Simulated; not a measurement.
**AlGaHCl (singlet): one geometry, many settings at a displaced geometry (v1)**

Aim: run AlGaHCl (singlet) at one geometry under a spread of methods and options, and see what each costs and gives.

Method: the settings change from run to run; program: unnamed code, Gaussian basis.

25 further runs of the same task are left out: 3 for a known fault of the program, 11 that didn't finish, 11 set aside as unsound or not needed. Runs told in other sessions of the task aren't counted.

### 1 What is computed

The geometry is a PBE0/def2-TZVP stationary point (not a proven minimum) with its atoms shifted at random (size 0.040 Å). No spin-orbit coupling is included. The filled d shell of Ga may be among the frozen orbitals whatever the setting's name suggests.

4 atoms, charge 0, spin multiplicity 1.

Atoms are counted from 1 here; the program's logs count them from 0.

Bond lengths: Cl1–Al2 2.144 Å, Al2–Ga3 2.704 Å, Al2–H4 1.902 Å, Ga3–H4 1.869 Å. Angles: Cl1–Al2–Ga3 148.6°, Cl1–Al2–H4 105.0°, Ga3–Al2–H4 43.7°, Al2–Ga3–H4 44.7°, Al2–H4–Ga3 91.6°.

### 2 BCCD(T)/def2-mTZVP

in.yaml reads:

```yaml
crystal:
  periodic: [false, false, false]
  atoms:
    - {symbol: Cl, position_ang: [-0.024087, 0.170850, 2.880022]}
    - {symbol: Al, position_ang: [-0.024920, -0.508828, 0.846084]}
    - {symbol: Ga, position_ang: [0.023044, 0.094464, -1.788937]}
    - {symbol: H, position_ang: [-0.079733, 1.076971, -0.202400]}
basis:
  gaussian: {orbitals: def2-mTZVP, fitting: {mean_field: def2-universal-jkfit}}
magnetization: {spin_polarized: false}
hamiltonian: {xc: {name: B3LYP}}
correlation: {method: bccd_t, electrons: outside_noble_gas}
scf: {lower_state_search: off}
```

Command:

```sh
$ dft run in.yaml --threads 1 --pin off --events-out ev --progress --plain --max-ram 2393MiB
```

The program printed (excerpt; [...] marks lines left out):

```text
Functional definition: B3LYP
  name "B3LYP"
  cite "Stephens, Devlin, Chabalowski & Frisch, J. Phys. Chem. 98, 11623 (1994) doi:10.1021/j100096a001"
  cite "Becke, Phys. Rev. A 38, 3098 (1988) doi:10.1103/PhysRevA.38.3098"
  cite "Lee, Yang & Parr, Phys. Rev. B 37, 785 (1988) doi:10.1103/PhysRevB.37.785"
  cite "Vosko, Wilk & Nusair, Can. J. Phys. 58, 1200 (1980) doi:10.1139/p80-159"
[...]
540 factors; integrals over basis functions are off by at most 7.3e-1 eV
[...]
mean field -71517.48626055 eV, -2628.2191437820 hartree, gradient 3.0e-6 eV, S^2 0.000000; 0 other end points of the search recorded, 0 dependent functions left out
24 core orbitals not correlated: weight in the atoms' cores, before any rotation towards them, 0.999 or more for the frozen orbitals, at most 0.000 for the correlated occupied ones
reference -71436.86411593 eV, -2625.2563346148 hartree; 7, 7 occupied and 52, 52 virtual orbitals, 540 factors
second order -6.72084135 eV of doubles, -0.30416643 eV of singles
cycle   1  -7.48938971 eV  change   -4.7e-1 eV  update   8.4e-2
[...]
cycle  11  -7.78275096 eV  change    3.7e-6 eV  update   8.2e-6
perturbative correction -0.22947225 eV, -0.0084329498 hartree
Total energy: -71444.87633914 eV, -2625.5507783870 hartree
Checks for a lower state left out: stability, starts, cluster_reference, orbital_swaps, neighbouring_geometries, increment
```

Wall time 3 s (1 thread of Arm Neoverse V1, shared host).

From the report: correlation -8.0122 eV; largest double amplitude 0.11.

### 3 CCSD(T) on RHF/cc-pVDZ

in.yaml reads:

```yaml
crystal:
  periodic: [false, false, false]
  atoms:
    - {symbol: Cl, position_ang: [-0.024087, 0.170850, 2.880022]}
    - {symbol: Al, position_ang: [-0.024920, -0.508828, 0.846084]}
    - {symbol: Ga, position_ang: [0.023044, 0.094464, -1.788937]}
    - {symbol: H, position_ang: [-0.079733, 1.076971, -0.202400]}
basis:
  gaussian: {orbitals: cc-pVDZ}
magnetization: {spin_polarized: false}
correlation: {method: ccsd_t, electrons: outside_noble_gas, diis_vectors: 2}
accuracy: high
```

The command is unchanged.

The program printed (excerpt; [...] marks lines left out):

```text
Functional definition: HF
  name "HF"
  cite "Fock, Z. Phys. 61, 126 (1930) doi:10.1007/BF01340294"
  parent pbe
[...]
1439 factors; integrals over basis functions are off by at most 4.4e-9 eV
[...]
mean field -71436.79168469 eV, -2625.2536728160 hartree, gradient 3.2e-8 eV, S^2 0.000000; 0 other end points of the search recorded, 0 dependent functions left out; unrestricted orbitals would lower it
24 core orbitals not correlated: weight in the atoms' cores, before any rotation towards them, 1.000 or more for the frozen orbitals, at most 0.000 for the correlated occupied ones
reference -71436.79168469 eV, -2625.2536728160 hartree; 7, 7 occupied and 37, 37 virtual orbitals, 1439 factors
second order -6.58336141 eV of doubles, -0.00000000 eV of singles
cycle   1  -7.32227067 eV  change   -7.4e-1 eV  update   8.8e-2
[...]
cycle  32  -7.65196194 eV  change  -6.8e-10 eV  update   1.0e-9
perturbative correction -0.21962179 eV, -0.0080709520 hartree
Total energy: -71444.66326843 eV, -2625.5429481827 hartree
```

Run time: 6 s. Hardware: 1 thread of Arm Neoverse V1, shared host.

From the report: correlation -7.8716 eV; T1 0.015; largest double amplitude 0.10.

### 4 CCSD on RHF/6-31G

Changes to in.yaml since step 3:

```diff
@@ -8,5 +8,6 @@
 basis:
-  gaussian: {orbitals: cc-pVDZ}
+  gaussian: {orbitals: 6-31G, point_charges: [{charge: -1.00, position_ang: [4.372, 0.002, 0.687]}]}
 magnetization: {spin_polarized: false}
-correlation: {method: ccsd_t, electrons: outside_noble_gas, diis_vectors: 2}
+correlation: {method: ccsd, electrons: outside_noble_gas, diis_vectors: 1}
 accuracy: high
+output: {forces: true}
```

Launched as before.

The program printed (excerpt; [...] marks lines left out):

```text
Functional definition: HF
  name "HF"
  cite "Fock, Z. Phys. 61, 126 (1930) doi:10.1007/BF01340294"
  parent pbe
[...]
1051 factors; integrals over basis functions are off by at most 4.2e-9 eV
[...]
mean field -71427.10165756 eV, -2624.8975708869 hartree, gradient 2.4e-8 eV, S^2 0.000000; 0 other end points of the search recorded, 0 dependent functions left out
24 core orbitals not correlated: weight in the atoms' cores, before any rotation towards them, 0.998 or more for the frozen orbitals, at most 0.001 for the correlated occupied ones
reference -71427.10165756 eV, -2624.8975708869 hartree; 7, 7 occupied and 26, 26 virtual orbitals, 1051 factors
second order -2.86301255 eV of doubles, -0.00000000 eV of singles
cycle   1  -3.35736191 eV  change   -4.9e-1 eV  update   8.9e-2
[...]
cycle  40  -3.65195422 eV  change   7.4e-11 eV  update   1.5e-9
[...]
Total energy: -71430.75361178 eV, -2625.0317777291 hartree
Atom 0 at    -0.024087     0.170850     2.880022 Å, force    -0.134496     0.596158     1.808943 eV/Å
Atom 1 at    -0.024920    -0.508828     0.846084 Å, force     0.274803    -0.890877    -1.251352 eV/Å
Atom 2 at     0.023044     0.094464    -1.788937 Å, force     0.108860     0.011163    -0.396151 eV/Å
Atom 3 at    -0.079733     1.076971    -0.202400 Å, force     0.005804     0.313269    -0.045241 eV/Å
Dipole moment:     0.321995    -0.065792    -0.725322 e Å
```

It took 7 s on 1 thread of Arm Neoverse V1, shared host.

From the report: correlation -3.6520 eV; T1 0.017; largest double amplitude 0.09.

### 5 CCSDT(Q)/B on RHF/6-31G

in.yaml reads:

```yaml
crystal:
  periodic: [false, false, false]
  atoms:
    - {symbol: Cl, position_ang: [-0.024087, 0.170850, 2.880022]}
    - {symbol: Al, position_ang: [-0.024920, -0.508828, 0.846084]}
    - {symbol: Ga, position_ang: [0.023044, 0.094464, -1.788937]}
    - {symbol: H, position_ang: [-0.079733, 1.076971, -0.202400]}
basis:
  gaussian: {orbitals: 6-31G}
magnetization: {spin_polarized: false}
correlation: {method: ccsdt_q_b, electrons: outside_noble_gas}
```

The command is unchanged.

The program printed (excerpt; [...] marks lines left out):

```text
Functional definition: HF
  name "HF"
  cite "Fock, Z. Phys. 61, 126 (1930) doi:10.1007/BF01340294"
  parent pbe
[...]
1009 factors; integrals over basis functions are off by at most 2.4e-7 eV
[...]
mean field -71426.68295034 eV, -2624.8821836806 hartree, gradient 1.1e-6 eV, S^2 0.000000; 0 other end points of the search recorded, 0 dependent functions left out
24 core orbitals not correlated: weight in the atoms' cores, before any rotation towards them, 0.998 or more for the frozen orbitals, at most 0.001 for the correlated occupied ones
reference -71426.68295034 eV, -2624.8821836806 hartree; 7, 7 occupied and 26, 26 virtual orbitals, 1009 factors
second order -2.88997397 eV of doubles, -0.00000000 eV of singles
cycle   1  -3.38895743 eV  change   -5.0e-1 eV  update   9.7e-2
[...]
cycle  16  -3.81302894 eV  change   -1.0e-6 eV  update   1.7e-6
perturbative correction -0.00486210 eV, -0.0001786788 hartree
Total energy: -71430.50084139 eV, -2625.0224885885 hartree
```

It took 14 s on 1 thread of Arm Neoverse V1, shared host; peak memory 0.25 GiB.

From the report: correlation -3.8179 eV; T1 0.017; largest double amplitude 0.10.

### 6 CCSDT(Q)/B on RHF/STO-3G

Changes to in.yaml since step 5:

```diff
@@ -8,3 +8,3 @@
 basis:
-  gaussian: {orbitals: 6-31G}
+  gaussian: {orbitals: STO-3G, fitting: {mean_field: def2-universal-jkfit}}
 magnetization: {spin_polarized: false}
```

The command is unchanged.

The program printed (excerpt; [...] marks lines left out):

```text
Functional definition: HF
  name "HF"
  cite "Fock, Z. Phys. 61, 126 (1930) doi:10.1007/BF01340294"
  parent pbe
[...]
540 factors; integrals over basis functions are off by at most 1.6e-2 eV
[...]
mean field -70613.85815965 eV, -2595.0114235750 hartree, gradient 2.2e-6 eV, S^2 0.000000; 9 other end points of the search recorded, 0 dependent functions left out; unrestricted orbitals would lower it
[...]
determinant -70613.85815965 eV, -2595.0114235750 hartree, with singles and doubles -70616.16467123 eV, -2595.0961863122 hartree
determinant -70613.85691156 eV, -2595.0113777084 hartree, with singles and doubles -70616.16365367 eV, -2595.0961489177 hartree
determinant -70613.85815965 eV, -2595.0114235750 hartree, with singles and doubles -70616.16440767 eV, -2595.0961766266 hartree
determinant -70613.85691156 eV, -2595.0113777084 hartree, with singles and doubles -70616.16339498 eV, -2595.0961394108 hartree
unrestricted determinant -70618.59784398 eV, -2595.1856037615 hartree, S^2 1.4257
24 core orbitals not correlated, not the lowest: weight in the atoms' cores, before any rotation towards them, 0.445 or more for the frozen orbitals, at most 0.347 for the correlated occupied ones
reference -70613.85815965 eV, -2595.0114235750 hartree; 7, 7 occupied and 6, 6 virtual orbitals, 540 factors
second order -1.63609770 eV of doubles, -0.00000000 eV of singles
cycle   1  -2.03765538 eV  change   -4.0e-1 eV  update   8.7e-2
[...]
cycle  17  -2.40647461 eV  change   -6.1e-7 eV  update   1.1e-6
perturbative correction -0.00462481 eV, -0.0001699587 hartree
WARN: the method's energy lies above the unrestricted determinant's, so it is not that of the lowest state
Total energy: -70616.26925907 eV, -2595.1000298445 hartree
```

It took 27 s on 1 thread of Arm Neoverse V1, shared host.

From the report: correlation -2.4111 eV; T1 0.016; largest double amplitude 0.15. The report marks this result as in doubt.

### 7 CCSD on RHF/6-31G*

Changes to in.yaml since step 6:

```diff
@@ -8,4 +8,4 @@
 basis:
-  gaussian: {orbitals: STO-3G, fitting: {mean_field: def2-universal-jkfit}}
+  gaussian: {orbitals: "6-31G*"}
 magnetization: {spin_polarized: false}
-correlation: {method: ccsdt_q_b, electrons: outside_noble_gas}
+correlation: {method: ccsd, electrons: outside_noble_gas, diis_vectors: 1}
```

Same command.

The program printed (excerpt; [...] marks lines left out):

```text
Functional definition: HF
  name "HF"
  cite "Fock, Z. Phys. 61, 126 (1930) doi:10.1007/BF01340294"
  parent pbe
[...]
672 factors; integrals over basis functions are off by at most 7.8e-4 eV
[...]
mean field -71429.02235343 eV, -2624.9681551582 hartree, gradient 5.1e-6 eV, S^2 0.000000; 0 other end points of the search recorded, 0 dependent functions left out; unrestricted orbitals would lower it
24 core orbitals not correlated: weight in the atoms' cores, before any rotation towards them, 1.000 or more for the frozen orbitals, at most 0.000 for the correlated occupied ones
reference -71429.02235343 eV, -2624.9681551582 hartree; 7, 7 occupied and 44, 44 virtual orbitals, 672 factors
second order -6.12325049 eV of doubles, -0.00000000 eV of singles
cycle   1  -6.83419573 eV  change   -7.1e-1 eV  update   9.0e-2
[...]
cycle  16  -7.17382862 eV  change   -3.3e-6 eV  update   9.7e-6
Total energy: -71436.19618204 eV, -2625.2317884972 hartree
```

Wall time 2.7 s (1 thread of Arm Neoverse V1, shared host).

From the report: correlation -7.1738 eV; T1 0.017; largest double amplitude 0.10.

### 8 CCSD(T)/6-31G

Changes to in.yaml since step 7:

```diff
@@ -8,4 +8,7 @@
 basis:
-  gaussian: {orbitals: "6-31G*"}
+  gaussian: {orbitals: 6-31G, point_charges: [{charge: -0.50, position_ang: [2.963, -0.213, 0.797]}]}
 magnetization: {spin_polarized: false}
-correlation: {method: ccsd, electrons: outside_noble_gas, diis_vectors: 1}
+hamiltonian: {xc: {name: PBE}}
+correlation: {method: ccsd_t, electrons: valence}
+scf: {omitted_lower_state_checks: [cluster_reference]}
+output: {forces: true}
```

Same command.

The program printed (excerpt; [...] marks lines left out):

```text
Functional definition: PBE
  name "PBE"
  cite "Perdew, Burke & Ernzerhof, Phys. Rev. Lett. 77, 3865 (1996) doi:10.1103/PhysRevLett.77.3865"
  parent pbe
[...]
560 factors; integrals over basis functions are off by at most 2.0e-4 eV
[...]
mean field -71486.98253289 eV, -2627.0981524665 hartree, gradient 8.7e-6 eV, S^2 0.000000; 0 other end points of the search recorded, 0 dependent functions left out
19 core orbitals not correlated: weight in the atoms' cores, before any rotation towards them, 1.000 or more for the frozen orbitals, at most 0.000 for the correlated occupied ones
reference -71426.44660671 eV, -2624.8734982121 hartree; 12, 12 occupied and 26, 26 virtual orbitals, 560 factors
second order -7.90344646 eV of doubles, -0.47336539 eV of singles
cycle   1  -7.96036765 eV  change    3.9e-1 eV  update   9.5e-2
[...]
cycle  11  -8.35841890 eV  change   -3.9e-6 eV  update   5.5e-6
perturbative correction -0.19305118 eV, -0.0070944998 hartree
[...]
Total energy: -71434.99807678 eV, -2625.1877589410 hartree
Atom 0 at    -0.024087     0.170850     2.880022 Å, force    -0.076372     0.602961     1.841971 eV/Å
Atom 1 at    -0.024920    -0.508828     0.846084 Å, force     0.415674    -0.882464    -1.365356 eV/Å
Atom 2 at     0.023044     0.094464    -1.788937 Å, force     0.074488    -0.018636    -0.295636 eV/Å
Atom 3 at    -0.079733     1.076971    -0.202400 Å, force     0.024683     0.324695    -0.064885 eV/Å
Dipole moment:     0.282346    -0.088781    -0.676455 e Å
Checks for a lower state left out: cluster_reference
```

Wall time 7 s (1 thread of Arm Neoverse V1, shared host).

From the report: correlation -8.5515 eV; T1 0.018; largest double amplitude 0.10. The orbitals are Kohn-Sham ones, so correlation energy and T1 don't compare with those on Hartree-Fock orbitals.

### 9 HF/cc-pVDZ

in.yaml reads:

```yaml
crystal:
  periodic: [false, false, false]
  atoms:
    - {symbol: Cl, position_ang: [-0.024087, 0.170850, 2.880022]}
    - {symbol: Al, position_ang: [-0.024920, -0.508828, 0.846084]}
    - {symbol: Ga, position_ang: [0.023044, 0.094464, -1.788937]}
    - {symbol: H, position_ang: [-0.079733, 1.076971, -0.202400]}
basis:
  gaussian: {orbitals: cc-pVDZ}
magnetization: {spin_polarized: true, initial_magnetization: 0}
hamiltonian: {xc: hf}
output: {forces: true, orbitals: {seedname: orbitals}}
```

The command is unchanged.

The program printed (excerpt; [...] marks lines left out):

```text
Functional definition: HF
  name "HF"
  cite "Fock, Z. Phys. 61, 126 (1930) doi:10.1007/BF01340294"
  parent pbe
[...]
742 factors; integrals over basis functions are off by at most 1.1e-3 eV
[...]
mean field -71436.79468947 eV, -2625.2537832393 hartree, gradient 5.7e-7 eV, S^2 0.093560; 2 other end points of the search recorded, 0 dependent functions left out
[...]
reference -71436.79468947 eV, -2625.2537832393 hartree; 31, 31 occupied and 37, 37 virtual orbitals, 742 factors
Total energy: -71436.79468947 eV, -2625.2537832393 hartree
Atom 0 at    -0.024087     0.170850     2.880022 Å, force    -0.002942     0.104558     0.280933 eV/Å
Atom 1 at    -0.024920    -0.508828     0.846084 Å, force     0.002527    -0.184792    -0.119119 eV/Å
Atom 2 at     0.023044     0.094464    -1.788937 Å, force     0.000947     0.019834    -0.165631 eV/Å
Atom 3 at    -0.079733     1.076971    -0.202400 Å, force    -0.000532     0.060400     0.003818 eV/Å
Dipole moment:    -0.003081    -0.006054    -0.567694 e Å
```

It took 10 s on 1 thread of Arm Neoverse V1, shared host.

From the report: ⟨S²⟩ of the determinant 0.094 (pure singlet: 0.00).

### 10 CCSD(T) on UHF/STO-3G

Changes to in.yaml since step 9:

```diff
@@ -8,5 +8,4 @@
 basis:
-  gaussian: {orbitals: cc-pVDZ}
+  gaussian: {orbitals: STO-3G}
 magnetization: {spin_polarized: true, initial_magnetization: 0}
-hamiltonian: {xc: hf}
-output: {forces: true, orbitals: {seedname: orbitals}}
+correlation: {method: ccsd_t, electrons: all}
```

Same command.

The program printed (excerpt; [...] marks lines left out):

```text
Functional definition: HF
  name "HF"
  cite "Fock, Z. Phys. 61, 126 (1930) doi:10.1007/BF01340294"
  parent pbe
[...]
375 factors; integrals over basis functions are off by at most 1.1e-4 eV
[...]
mean field -70618.57858425 eV, -2595.1848959795 hartree, gradient 2.1e-6 eV, S^2 1.425789; 17 other end points of the search recorded, 0 dependent functions left out
determinant -70618.57858425 eV, -2595.1848959795 hartree, with singles and doubles -70620.95522259 eV, -2595.2722358276 hartree
determinant -70616.60051767 eV, -2595.1122033733 hartree, with singles and doubles -70618.93708509 eV, -2595.1980706421 hartree
determinant -70616.58507326 eV, -2595.1116358019 hartree, with singles and doubles -70618.23113067 eV, -2595.1721272959 hartree
determinant -70615.97655578 eV, -2595.0892731968 hartree, with singles and doubles -70618.19251311 eV, -2595.1707081266 hartree
reference -70618.57858425 eV, -2595.1848959795 hartree; 31, 31 occupied and 6, 6 virtual orbitals, 375 factors
second order -1.56501714 eV of doubles, -0.00000000 eV of singles
cycle   1  -2.37705939 eV  change   -4.2e-4 eV  update   5.8e-3
[...]
cycle  87  -2.42863714 eV  change   -3.5e-6 eV  update   1.3e-5
perturbative correction -0.10548981 eV, -0.0038766788 hartree
WARN: the results are in doubt because among natural orbitals full CI differs from the method by +0.178 eV
Total energy: -70621.11271119 eV, -2595.2780234269 hartree
In doubt: among natural orbitals full CI differs from the method by +0.178 eV
```

Run time: 46 s. Hardware: 1 thread of Arm Neoverse V1, shared host.

From the report: ⟨S²⟩ of the determinant 1.426 (pure singlet: 0.00); correlation -2.5341 eV; T1 0.029; largest double amplitude 0.23. The determinant of CCSD(T) (⟨S²⟩ 1.43) is far from a pure spin state, so its energy mixes those of several spin states; high orders of coupled cluster remove much of that, low ones don't. Mind the lines of doubt at the end of the log.

### 11 All runs side by side

 † marks a result that the program doubts.

| level | correlated | functions | energy (eV) | time |
| --- | --- | --- | --- | --- |
| BCCD(T)/def2-mTZVP (on B3LYP orbitals) | outside noble gas | 83 | -71444.8763 | 3 s |
| CCSD(T) on RHF/cc-pVDZ | outside noble gas | 68 | -71444.6633 | 6 s |
| CCSD on RHF/6-31G (beside a point charge) | outside noble gas | 57 | -71430.7536 | 7 s |
| CCSDT(Q)/B on RHF/6-31G | outside noble gas | 57 | -71430.5008 | 14 s |
| CCSDT(Q)/B on RHF/STO-3G † | outside noble gas | 37 | -70616.2693 | 27 s |
| CCSD on RHF/6-31G* | outside noble gas | 75 | -71436.1962 | 2.7 s |
| CCSD(T)/6-31G (beside a point charge, on PBE orbitals) | valence | 57 | -71434.9981 | 7 s |
| HF/cc-pVDZ |  | 68 | -71436.7947 | 10 s |
| CCSD(T) on UHF/STO-3G † | all | 37 | -70621.1127 | 46 s |

### 12 Outcome

```
quantity                          value
    runs                              9
quickest      CCSD on RHF/6-31G*, 2.7 s
 slowest  CCSD(T) on UHF/STO-3G †, 46 s
```

Total energies in different bases, with other cores or another treatment of relativity can't be set against each other. «valence» and «outside noble gas» are the program's key words; the logs give how many orbitals each freezes, and for Ga to Kr the 3d shell needn't follow the word's plain sense. CCSD(T) on UHF/STO-3G † took 17 times as long as CCSD on RHF/6-31G*; the jobs differ in more than the method.
